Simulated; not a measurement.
# Hf2Cu: properties at the relaxed cell, part 4 of 4

Aim: for Hf2Cu, repeat the electronic structure at other levels of theory and relax it again with other functionals.

DFT PBE, scalar-relativistic, plane waves, PAW. The steps go on from the part before. Steps at another level of theory say so in their titles or inputs.

## 7. The cell under PBE+D3(BJ)

input.yaml

```yaml
crystal:
  lattice:
    - [-1.5907099667, 1.5907099667, 5.5934810386]
    - [1.5907099667, -1.5907099667, 5.5934810386]
    - [1.5907099667, 1.5907099667, -5.5934810386]
  atoms:
    - { symbol: Hf, position: [0.3435928624, 0.3435928624, 0.0] }
    - { symbol: Hf, position: [0.6564071376, 0.6564071376, 0.0] }
    - { symbol: Cu, position: [0.0, 0.0, 0.0] }
basis:
  ecutwfc: 420
kpoints:
  mp_grid: { grid: [18, 18, 18] }
hamiltonian:
  xc: pbe
  dispersion: d3bj
scf:
  occupations: { method: gaussian, width: 0.1 }
output:
  forces: true
  stress: true
  eigenvalues: true
relax:
  adjacent_minimum: "off"
  f_tol: 0.005
  max_steps: 50
  cell: { stress_tol: 0.05 }
```

Started as:

```
$ dft run input.yaml --threads 1 --pin off --max-ram 2560MiB --backend cpu --events-out ev --progress --plain --runs-dir out
```

Standard output:

```text
Warning: RAYON_NUM_THREADS=1 ignored (pool sized by the plan → 1); use --threads N
basis.fft_grid_basis auto: the FFT boxes are laid along the combinations [[1, 0, 1], [0, 1, 1], [0, 0, 1]] of the cell's own vectors, 3.181, 3.181 and 6.029 Å long. The dense box has 24×24×45 points. Along the cell's own vectors, as sized, it would have 45×45×45, 3.52 times as many. Of the 16 symmetry operations that the crystal satisfies within crystal.symmetry.tolerance (time reversal apart; of a slab, those that keep its plane) the dense box along the cell's own vectors carries 16, and the one as laid loses 12 of those. basis.fft_grid_basis: typed keeps the cell's own vectors: state it where this run's energies or levels are differenced outside the engine with another run's, or held beside a run that keeps those vectors.
Engine: dft, x86_64-unknown-linux-gnu
Pseudopotentials: kind: paw
Pseudopotential: Hf, paw, valence charge 26, recommended cutoff 420 eV (normal), Hf.paw
Pseudopotential: Cu, paw, valence charge 19, recommended cutoff 420 eV (normal), Cu.paw
Functional definition: PBE
  parameter kappa = 0.804
  parameter beta = 0.06672455060314922
  exchange = pbe_x(kappa = kappa, mu = beta*pi^2/3)
  correlation = pbe_c(beta = beta)
Crystal: 3 atoms, lattice volume = 56.614 Å³
Basis set: ecut = 420 eV, 1111 PW (Γ), FFT grids on a1+a3, a2+a3, a3, exchange–correlation on 48×48×90 points (8 copies of the dense FFT grid, shifted against one another)
Bands: 43, of which v1, the nominal top of the filled ones, is band 36 counted from 1 (35 counted from 0)
Symmetry: 16 space group operations
Space group: I4/mmm (ITA 139), of the structure as read, at distance tolerance 3.8e-5 Å
k-points: 480 of 5832
Non-local potential: Hf, projectors of the file, l = 0: 3, l = 1: 2, l = 2: 2, l = 3: 3
Non-local potential: Cu, projectors of the file, l = 0: 3, l = 1: 2, l = 2: 3, l = 3: 1
PAW form: soft (Blöchl's): semilocal exchange-correlation on the pseudo side does not see the compensation charge
PAW one-centre angular grid: Hf, 590 points (default); XC on 64 Gauss nodes
PAW one-centre angular grid: Cu, 590 points (default); XC on 64 Gauss nodes
Initial density: superposition of atomic densities (neutral atoms: chi_scale 0, normalization atom), corrected by the library's trained network
Initial wavefunctions: pseudopotential atomic-orbital guess
Functional: x = pbe(κ = 0.804, μ = 0.2195149727645171), c = pbe(β = 0.06672455060314922)
SCF iter   1: F=—  HF=-38069.815819 eV  |F-HF|=—  |Δ(HF+E_count)|=         —  Δρ=5.33e-3  dr2=3.27e-2  ethr=1.77e-3  ⟨swp⟩=5.3  Hψ=63709  notcnv=0
preconditioner: auto → Kerker (q_TF=auto, 2.833 Å⁻¹)  [metal: Δε(μ)=0.003 eV  Ē_g=15.784 eV  σ=0.100 eV  W_gap=0.02  n_scr=24 (ndim 8)  ℏωp=37.9 eV  f_vac=0.000  D(μ)=1.50/eV (n_scr^D=10)]
SCF iter   2: F=—  HF=-38069.813793 eV  |F-HF|=—  |Δ(HF+E_count)|=   2.03e-3  Δρ=2.61e-3  dr2=1.22e-2  ethr=4.61e-5  ⟨swp⟩=1.4  Hψ=24882  notcnv=0  defer=6
SCF iter   3: F=—  HF=-38069.812722 eV  |F-HF|=—  |Δ(HF+E_count)|=   1.07e-3  Δρ=2.34e-3  dr2=4.48e-3  ethr=1.71e-5  ⟨swp⟩=2.0  Hψ=23748  notcnv=0  defer=6
SCF iter   4: F=—  HF=-38069.812045 eV  |F-HF|=—  |Δ(HF+E_count)|=   6.77e-4  Δρ=3.92e-4  dr2=1.12e-4  ethr=6.30e-6  ⟨swp⟩=2.1  Hψ=24244  notcnv=0  defer=6
SCF iter   5: F=—  HF=-38069.812067 eV  |F-HF|=—  |Δ(HF+E_count)|=   2.16e-5  Δρ=2.81e-4  dr2=3.45e-5  ethr=1.57e-7  ⟨swp⟩=2.0  Hψ=35540  notcnv=0  defer=6
SCF iter   6: F=—  HF=-38069.812026 eV  |F-HF|=—  |Δ(HF+E_count)|=   4.12e-5  Δρ=8.51e-5  dr2=3.86e-6  ethr=4.86e-8  ⟨swp⟩=2.3  Hψ=34802  notcnv=0  defer=6
SCF iter   7: F=—  HF=-38069.812021 eV  |F-HF|=—  |Δ(HF+E_count)|=   4.35e-6  Δρ=3.67e-5  dr2=8.64e-7  ethr=5.44e-9  ⟨swp⟩=2.1  Hψ=34565  notcnv=0  defer=6
SCF iter   8: F=-38069.812021 eV  HF=-38069.812021 eV  |F-HF|=6.23e-8  |Δ(HF+E_count)|=   4.33e-8  Δρ=1.04e-5  dr2=4.89e-8  ethr=1.41e-10  ⟨swp⟩=9.0  Hψ=109225  notcnv=0
SCF 1 converged in 8 iterations: F = -38069.812021 eV  dr2 = 4.89e-8
relax step   1: F+E_penalty+E_count = -38069.81202143 eV  Δ(F+E_penalty+E_count) = +0.000e0 eV  max|allowed force component| = 9.636e-3 eV/Å  Δτ_max = 0.0000 Å  P = -4.217 GPa  Ω = 56.614 Å³  (8 SCF iters, dr2 threshold 1.00e-7 eV, accepted)
Crystal: 3 atoms, lattice volume = 51.206 Å³
Basis set: ecut = 420 eV, 999 PW (Γ), FFT grids on a1+a3, a2+a3, a3, exchange–correlation on 48×48×90 points (8 copies of the dense FFT grid, shifted against one another)
Initial density: handed on by an earlier stage of this run
Initial wavefunctions: those handed on with the density
SCF iter   1: F=—  HF=-38070.003160 eV  |F-HF|=—  |Δ(HF+E_count)|=         —  Δρ=6.80e-2  dr2=2.96e0  ethr=3.10e-3  ⟨swp⟩=4.5  Hψ=66408  notcnv=0  defer=1
preconditioner: auto → Kerker (q_TF=auto, 2.881 Å⁻¹)  [metal: Δε(μ)=0.005 eV  Ē_g=15.914 eV  σ=0.100 eV  W_gap=0.03  n_scr=20 (ndim 8)  ℏωp=39.9 eV  f_vac=0.000  D(μ)=1.27/eV (n_scr^D=2)]
SCF iter   2: F=—  HF=-38069.797121 eV  |F-HF|=—  |Δ(HF+E_count)|=   2.06e-1  Δρ=2.38e-2  dr2=7.22e-1  ethr=3.10e-3  ⟨swp⟩=2.0  Hψ=26735  notcnv=0  defer=898
SCF iter   3: F=—  HF=-38069.713800 eV  |F-HF|=—  |Δ(HF+E_count)|=   8.33e-2  Δρ=1.45e-2  dr2=2.32e-1  ethr=1.02e-3  ⟨swp⟩=2.0  Hψ=21929  notcnv=0  defer=1108
SCF iter   4: F=—  HF=-38069.685938 eV  |F-HF|=—  |Δ(HF+E_count)|=   2.79e-2  Δρ=2.37e-3  dr2=1.06e-2  ethr=3.26e-4  ⟨swp⟩=2.0  Hψ=26300  notcnv=0  defer=1136
SCF iter   5: F=—  HF=-38069.685480 eV  |F-HF|=—  |Δ(HF+E_count)|=   4.58e-4  Δρ=1.43e-3  dr2=8.49e-4  ethr=1.49e-5  ⟨swp⟩=2.0  Hψ=32915  notcnv=0  defer=1138
SCF iter   6: F=—  HF=-38069.684134 eV  |F-HF|=—  |Δ(HF+E_count)|=   1.35e-3  Δρ=8.71e-4  dr2=2.79e-4  ethr=1.20e-6  ⟨swp⟩=2.2  Hψ=35616  notcnv=0  defer=1138
SCF iter   7: F=—  HF=-38069.684182 eV  |F-HF|=—  |Δ(HF+E_count)|=   4.88e-5  Δρ=5.26e-4  dr2=1.20e-4  ethr=3.93e-7  ⟨swp⟩=2.0  Hψ=36021  notcnv=0  defer=1138
SCF iter   8: F=—  HF=-38069.684169 eV  |F-HF|=—  |Δ(HF+E_count)|=   1.32e-5  Δρ=1.70e-4  dr2=1.32e-5  ethr=1.69e-7  ⟨swp⟩=1.4  Hψ=19766  notcnv=0  defer=1138
SCF iter   9: F=-38069.684167 eV  HF=-38069.684167 eV  |F-HF|=4.82e-8  |Δ(HF+E_count)|=   1.84e-6  Δρ=1.18e-5  dr2=7.78e-8  ethr=4.23e-10  ⟨swp⟩=9.9  Hψ=110491  notcnv=0
SCF 2 converged in 9 iterations: F = -38069.684167 eV  dr2 = 7.78e-8
relax step   2: F+E_penalty+E_count = -38069.68416733 eV  Δ(F+E_penalty+E_count) = +1.279e-1 eV  max|allowed force component| = 1.135e0 eV/Å  Δτ_max = 0.0439 Å  P = +10.462 GPa  Ω = 51.206 Å³  energy of the carried Pulay correction = +1.787e-3 eV  (9 SCF iters, dr2 threshold 3.00e-7 eV, rejected (line search))
Crystal: 3 atoms, lattice volume = 54.804 Å³
Basis set: ecut = 420 eV, 1087 PW (Γ), FFT grids on a1+a3, a2+a3, a3, exchange–correlation on 48×48×90 points (8 copies of the dense FFT grid, shifted against one another)
iter 1 solved again at ethr=1.66e-3 eV; its pass at ethr=3.10e-3 eV (dr2=1.18e0 eV) is discarded
SCF iter   1: F=—  HF=-38070.014187 eV  |F-HF|=—  |Δ(HF+E_count)|=         —  Δρ=3.57e-2  dr2=1.18e0  ethr=1.66e-3  ⟨swp⟩=1.0  Hψ=87704  notcnv=0
preconditioner: auto → Kerker (q_TF=auto, 2.849 Å⁻¹)  [metal: Δε(μ)=0.007 eV  Ē_g=15.921 eV  σ=0.100 eV  W_gap=0.04  n_scr=24 (ndim 8)  ℏωp=38.5 eV  f_vac=0.000  D(μ)=1.47/eV (n_scr^D=10)]
SCF iter   2: F=—  HF=-38069.947993 eV  |F-HF|=—  |Δ(HF+E_count)|=   6.62e-2  Δρ=3.28e-2  dr2=3.31e-1  ethr=1.66e-3  ⟨swp⟩=2.6  Hψ=29073  notcnv=0  defer=1
SCF iter   3: F=—  HF=-38069.869774 eV  |F-HF|=—  |Δ(HF+E_count)|=   7.82e-2  Δρ=8.07e-3  dr2=1.87e-1  ethr=4.66e-4  ⟨swp⟩=2.1  Hψ=31125  notcnv=0  defer=1102
SCF iter   4: F=—  HF=-38069.840802 eV  |F-HF|=—  |Δ(HF+E_count)|=   2.90e-2  Δρ=4.97e-3  dr2=1.59e-2  ethr=2.64e-4  ⟨swp⟩=2.0  Hψ=25964  notcnv=0  defer=1102
SCF iter   5: F=—  HF=-38069.840555 eV  |F-HF|=—  |Δ(HF+E_count)|=   2.46e-4  Δρ=4.25e-3  dr2=1.40e-2  ethr=2.24e-5  ⟨swp⟩=2.0  Hψ=27638  notcnv=0  defer=1180
SCF iter   6: F=—  HF=-38069.838962 eV  |F-HF|=—  |Δ(HF+E_count)|=   1.59e-3  Δρ=7.44e-4  dr2=4.04e-4  ethr=1.98e-5  ⟨swp⟩=2.0  Hψ=22848  notcnv=0  defer=1181
SCF iter   7: F=—  HF=-38069.838937 eV  |F-HF|=—  |Δ(HF+E_count)|=   2.42e-5  Δρ=4.30e-4  dr2=9.03e-5  ethr=5.69e-7  ⟨swp⟩=2.0  Hψ=30717  notcnv=0  defer=1181
SCF iter   8: F=—  HF=-38069.838911 eV  |F-HF|=—  |Δ(HF+E_count)|=   2.62e-5  Δρ=6.69e-5  dr2=3.67e-6  ethr=1.27e-7  ⟨swp⟩=3.0  Hψ=38312  notcnv=0  defer=1181
SCF iter   9: F=—  HF=-38069.838912 eV  |F-HF|=—  |Δ(HF+E_count)|=   2.86e-7  Δρ=3.19e-5  dr2=6.37e-7  ethr=5.17e-9  ⟨swp⟩=2.0  Hψ=30866  notcnv=0  defer=1181
SCF iter  10: F=—  HF=-38069.838911 eV  |F-HF|=—  |Δ(HF+E_count)|=   1.38e-7  Δρ=4.36e-6  dr2=1.49e-8  ethr=8.97e-10  ⟨swp⟩=2.0  Hψ=24541  notcnv=0  defer=1181
SCF iter  11: F=—  HF=-38069.838911 eV  |F-HF|=—  |Δ(HF+E_count)|=   5.33e-9  Δρ=9.64e-7  dr2=5.06e-10  ethr=2.10e-11  ⟨swp⟩=2.1  Hψ=33069  notcnv=0  defer=1181
SCF iter  12: F=—  HF=-38069.838911 eV  |F-HF|=—  |Δ(HF+E_count)|=  1.46e-10  Δρ=2.72e-7  dr2=3.35e-11  ethr=1.00e-12  ⟨swp⟩=2.0  Hψ=35457  notcnv=0  defer=1181
SCF iter  13: F=-38069.838911 eV  HF=-38069.838911 eV  |F-HF|=2.91e-11  |Δ(HF+E_count)|=  2.91e-11  Δρ=1.35e-7  dr2=8.29e-12  ethr=1.00e-12  ⟨swp⟩=12.2  Hψ=125022  notcnv=0
the search or the solves at the SCF's close seem to have found levels that the self-consistency loop had missed (the run counts 2). By its estimate they hold under 1e-12 electrons; where the run keeps them, the occupations were computed again with them
SCF 3 converged in 13 iterations: F = -38069.838911 eV  dr2 = 8.29e-12
relax step   3: F+E_penalty+E_count = -38069.83891137 eV  Δ(F+E_penalty+E_count) = -2.689e-2 eV  max|allowed force component| = 3.234e-2 eV/Å  Δτ_max = 0.0053 Å  P = -0.372 GPa  Ω = 54.804 Å³  energy of the carried Pulay correction = +5.786e-4 eV  (13 SCF iters, accepted)
[... 11 lines left out ...]
relax step   4: F+E_penalty+E_count = -38069.83918880 eV  Δ(F+E_penalty+E_count) = -2.774e-4 eV  max|allowed force component| = 1.319e-3 eV/Å  Δτ_max = 0.0015 Å  P = +0.017 GPa  Ω = 54.646 Å³  energy of the carried Pulay correction = +6.301e-4 eV  (6 SCF iters, dr2 threshold 3.00e-7 eV, accepted)
Basis set: ecut = 420 eV, 1079 PW (Γ), FFT grids on a1+a3, a2+a3, a3, exchange–correlation on 48×48×80 points (8 copies of the dense FFT grid, shifted against one another)
Initial wavefunctions: pseudopotential atomic-orbital guess (no wavefunctions were taken with the density)
iter 1 solved again at ethr=5.03e-9 eV; its pass at ethr=3.10e-3 eV (dr2=3.57e-6 eV) is discarded
SCF iter   1: F=—  HF=-38069.838536 eV  |F-HF|=—  |Δ(HF+E_count)|=         —  Δρ=5.11e-5  dr2=3.11e-7  ethr=5.03e-9  ⟨swp⟩=4.9  Hψ=144358  notcnv=0
preconditioner: auto → Kerker (q_TF=auto, 2.850 Å⁻¹)  [metal: Δε(μ)=0.007 eV  Ē_g=15.849 eV  σ=0.100 eV  W_gap=0.04  n_scr=24 (ndim 8)  ℏωp=38.6 eV  f_vac=0.000  D(μ)=1.41/eV (n_scr^D=10)]
SCF iter   2: F=—  HF=-38069.838533 eV  |F-HF|=—  |Δ(HF+E_count)|=   3.12e-6  Δρ=4.57e-5  dr2=7.04e-7  ethr=4.38e-10  ⟨swp⟩=3.7  Hψ=43612  notcnv=0
SCF iter   3: F=—  HF=-38069.838533 eV  |F-HF|=—  |Δ(HF+E_count)|=   5.95e-8  Δρ=2.32e-5  dr2=2.31e-7  ethr=4.38e-10  ⟨swp⟩=2.0  Hψ=34776  notcnv=0
SCF iter   4: F=—  HF=-38069.838533 eV  |F-HF|=—  |Δ(HF+E_count)|=   4.08e-8  Δρ=4.96e-6  dr2=7.92e-9  ethr=3.25e-10  ⟨swp⟩=2.0  Hψ=31907  notcnv=0
SCF iter   5: F=—  HF=-38069.838533 eV  |F-HF|=—  |Δ(HF+E_count)|=   1.21e-8  Δρ=2.77e-6  dr2=6.95e-9  ethr=1.12e-11  ⟨swp⟩=2.9  Hψ=39002  notcnv=1
SCF iter   6: F=—  HF=-38069.838533 eV  |F-HF|=—  |Δ(HF+E_count)|=  4.80e-10  Δρ=1.41e-6  dr2=1.07e-9  ethr=9.79e-12  ⟨swp⟩=2.1  Hψ=36742  notcnv=0
SCF iter   7: F=—  HF=-38069.838533 eV  |F-HF|=—  |Δ(HF+E_count)|=  5.82e-11  Δρ=2.65e-7  dr2=1.15e-10  ethr=1.50e-12  ⟨swp⟩=2.1  Hψ=25452  notcnv=0
SCF iter   8: F=-38069.838533 eV  HF=-38069.838533 eV  |F-HF|=0.00e0  |Δ(HF+E_count)|=  7.28e-12  Δρ=4.61e-8  dr2=1.51e-12  ethr=1.00e-12  ⟨swp⟩=2.9  Hψ=159709  notcnv=0
SCF 5 converged in 8 iterations: F = -38069.838533 eV  dr2 = 1.51e-12
  Residual-converged pass: ⟨swp⟩=1.1  Hψ=22835  notcnv=0  max |occ|·‖R‖ = 7.1e-9 eV (tolerance 1.0e-8 eV)  dr2=1.51e-12  dr2_onsite=4.06e-12  max |Δocc| = 3.2e-13
relax step   5: F+E_penalty+E_count = -38069.83853312 eV  Δ(F+E_penalty+E_count) = +6.557e-4 eV  max|allowed force component| = 8.214e-4 eV/Å  Δτ_max = 0.0000 Å  P = +0.021 GPa  Ω = 54.646 Å³  stress off target by 2.47e-2 GPa  SCF on the basis re-selected at this cell (its energy is not comparable with the rows above)  (8 SCF iters)
basis re-selected at this cell: Δ(F+E_penalty+E_count) = +6.557e-4 eV, ΔP = +0.004 GPa vs the last step (what re-selecting the basis moved, of the pressure what is left beyond the Pulay correction that the steps carried, after the strain that the cell walked since its last selection, with what the two solves' SCF thresholds leave and, on support functions, any second-order correction that the steps lacked; it is no measure of the basis error at this ecutwfc). The dense FFT grid was sized anew with the basis: this SCF ran on 24×24×40 points, the steps before it on 24×24×45, so part of this shift can come from that change (see relax.cell in the input reference). This SCF's stress stands 2.47e-2 GPa from its target on what of the cell is left free (relax.cell.stress_tol is 5.00e-2 GPa) and its largest allowed force component is 8.21e-4 eV/Å (relax.f_tol is 5.00e-3 eV/Å): within both
SCF converged after 8 iterations
Free energy (F): -38069.838533 eV
Harris-Foulkes:  -38069.838533 eV  (|F-HF|=0.00e0)
Internal energy: -38069.831487 eV  (E = F + TS)
E sigma→0 (E₀):  -38069.835010 eV
Entropy (-TS):   -0.007046 eV (-2.349 meV/atom)
Fermi energy:    19.997773 eV
--- Per-component energies (eV) ---
  E_band       = -226.935573
  E_kinetic    = 1150.425474
  E_local      = -13947.126096  (includes V_loc(G=0)·N_el)
  E_nonlocal   = -2103.632356
  E_hartree    = 6462.599834
  E_xc         = -691.455016
  E_vxc        = -650.179449  (∫ρ·V_xc dr)
  E_paw        = -15514.902916  (= ΣΔE_a)
  E_vpaw       = 2398.376977  (= ΣTr[D̂ρ^β])
  E_aug_tail   = 0.000253  (compensation charges beyond the density's cutoff)
  E_ewald      = -13424.259776
  E_disp       = -1.480889  (pairwise vdW)
  E_smearing   = -0.007046  (= −TS)
  E_closure    = 0.000000  (closes the sum)
  Σ components = -38069.838533   (vs F -38069.838533, Δ=0.00e0)
--- Forces (eV/Å), atoms counted from 1 ---
  atom   1  Hf    -0.00000000     0.00000000    -0.00082136
  atom   2  Hf     0.00000000     0.00000000     0.00082136
  atom   3  Cu     0.00000000    -0.00000000     0.00000000
  max |Σ_I F_I| component: 1.04e-17 eV/Å
--- Stress (GPa, compression-positive) ---
        0.024691       0.000000      -0.000000
        0.000000       0.024691       0.000000
       -0.000000       0.000000       0.014401
  P = ⅓ Tr σ = 0.0213 GPa (0.213 kbar)
--- Band table (eV; the first three rows and the last of 480) ---
  k-point 0: bands = ["-93.2001", "-50.5785", "-50.5785", "-50.5100", "-41.7943", "-41.7227", "-10.7726", "-10.3393", "-10.3393", "-10.1748", "-10.1189", "-10.1189", "8.2510", "8.2662", "8.2662", "8.2718", "8.2802", "8.2828", "8.2854", "8.2854", "8.2999", "8.3098", "8.3098", "8.3246", "8.3246", "8.3283", "11.9543", "15.9526", "15.9936", "16.1098", "16.7356", "16.7356", "16.8753", "18.2332", "19.0502", "20.6464", "22.4615", "22.4615", "22.7047", "23.3844", "23.3844", "23.7483", "24.4250"]
  k-point 1: bands = ["-93.2001", "-50.5786", "-50.5786", "-50.5100", "-41.7919", "-41.7224", "-10.7670", "-10.3625", "-10.3540", "-10.1605", "-10.1375", "-10.1296", "8.2525", "8.2650", "8.2667", "8.2719", "8.2819", "8.2822", "8.2852", "8.2855", "8.3009", "8.3085", "8.3095", "8.3230", "8.3234", "8.3282", "12.0878", "15.9927", "16.0138", "16.1860", "16.7107", "16.7905", "16.8548", "18.3279", "18.9881", "20.6543", "22.1661", "22.2698", "22.3877", "23.3729", "23.5408", "24.1101", "24.7234"]
  k-point 2: bands = ["-93.2001", "-50.5790", "-50.5789", "-50.5100", "-41.7850", "-41.7214", "-10.7518", "-10.4114", "-10.3962", "-10.1889", "-10.1602", "-10.1369", "8.2570", "8.2631", "8.2684", "8.2716", "8.2814", "8.2844", "8.2845", "8.2857", "8.3038", "8.3064", "8.3089", "8.3184", "8.3201", "8.3273", "12.4764", "16.0741", "16.1041", "16.3259", "16.6504", "16.7910", "17.0228", "18.5819", "18.8123", "20.6555", "21.7104", "21.7901", "22.2086", "23.1954", "23.3680", "24.4667", "25.6210"]
  k-point 479: bands = ["-93.2001", "-50.5785", "-50.5785", "-50.5100", "-41.7907", "-41.7263", "-10.6709", "-10.3462", "-10.3462", "-10.2857", "-10.1116", "-10.1116", "8.2458", "8.2675", "8.2675", "8.2729", "8.2747", "8.2856", "8.2856", "8.2927", "8.3033", "8.3033", "8.3059", "8.3253", "8.3302", "8.3302", "13.3446", "13.9017", "15.7817", "15.8589", "16.7386", "16.7386", "16.8795", "18.6117", "19.0713", "20.4440", "21.5113", "21.5113", "23.3081", "24.3699", "25.6784", "25.6784", "25.8747"]
--- Relaxed structure (4 steps of the walk, 3 accepted, 1 SCFs on fresh bases) ---
  F+E_penalty+E_count = -38069.83853312 eV   max|allowed force component| = 8.214e-4 eV/Å   (the final SCF, on the basis selected at the relaxed cell)
  cell:  # Å, volume = 54.6457 Å³
    - [-1.5725577909932058, 1.5725577909932058, 5.524366836489343]
    - [1.5725577909932058, -1.5725577909932058, 5.524366836489343]
    - [1.5725577909932058, 1.5725577909932058, -5.524366836489343]
  atoms:
    - { symbol: Hf, position: [0.343939581067165, 0.343939581067165, -1.2225643503754537e-36] }
    - { symbol: Hf, position: [0.6560604189328351, 0.6560604189328351, 5.1711753442231e-36] }
    - { symbol: Cu, position: [2.584442293933585e-20, 2.5844422939335844e-20, 4.4141419466167455e-36] }
```

It took 4.3 min on 1 thread of Intel Xeon Platinum 8488C (Sapphire Rapids), shared host; peak memory 1.1 GiB.

Step by step:

```
step  E - E(step 1) (eV/cell)  largest force component (eV/Å)  pressure (GPa)  volume (Å³)
   1                   0.0000                          0.0096           -4.22        56.61
   2                   0.1279                          1.1355           10.46        51.21
   3                  -0.0269                          0.0323           -0.37        54.80
   4                  -0.0272                          0.0013            0.02        54.65
   5                  -0.0265                          0.0008            0.02        54.65
```

Step 1 is the start. Step 5 repeats the geometry before it on a plane-wave basis chosen anew for that cell, so its energy need not be comparable with the rows above. Step 2 was tried and not accepted.

Lengths and angles in the start's conventional setting:

|  | before | after | change |
| --- | --- | --- | --- |
| a (Å) | 3.181 | 3.145 | -1.1 % |
| b (Å) | 3.181 | 3.145 | -1.1 % |
| c (Å) | 11.187 | 11.049 | -1.2 % |
| volume (Å³/atom) | 18.87 | 18.22 | -3.5 % |
| shortest distance (Å) | 2.850 | 2.814 | -1.3 % |
| space group (0.01 Å) | I4/mmm | I4/mmm | same |

Forces and stress were held to the start's 16 operations: a distortion of lower symmetry was not tested.

## 8. Relaxed cells side by side

Lengths are those of the vectors of the cell that was run.

```tsv
functional	a (Å)	b (Å)	c (Å)	volume (Å³/atom)	against the listed cell	gap on the mesh (eV)
PBE	6.029	6.029	6.029	18.87	+1.2 %	0.00
LDA	5.857	5.857	5.857	17.46	-6.3 %	0.00
PBE+D3(BJ)	5.955	5.955	5.955	18.22	-2.3 %	0.00
```

## 9. Outcome

This closing draws on all 4 parts.

```
                                                                                                                                                    quantity                                                                                                value
                                                                                                                                                gap (r2SCAN)                                                                                         none (metal)
                                                                                                                          states at the Fermi level (r2SCAN)                                                                                 1.46 per eV per cell
                                                                                                                                                gap (PBEsol)                                                                                         none (metal)
                                                                                                                          states at the Fermi level (PBEsol)                                                                                 1.37 per eV per cell
                                                                                                                                      Bader charges (PBEsol)                                                                                 Hf +0.56, Cu -1.07 e
step 6, run with mp_grid.grid [9, 9, 9], hubbard.sites [{species: Hf, l: d, u_eff: 3.0}], hubbard.double_counting fll, preconditioner resta (against step 5)  +2.20 eV/atom; the pressure goes from 0.0 to 3.8 GPa; the largest force goes from 0.00 to 0.05 eV/Å
```

What this shows: All levels find a metal. At this fixed cell PBEsol gives -5.2 GPa, so it would relax to a smaller volume. The volumes rise in the order LDA, PBE+D3(BJ), PBE, over 8.1 %. PBE comes nearest to the reported cell (+1.2 %). Spin-orbit coupling is left out, which matters for the bands of Hf.
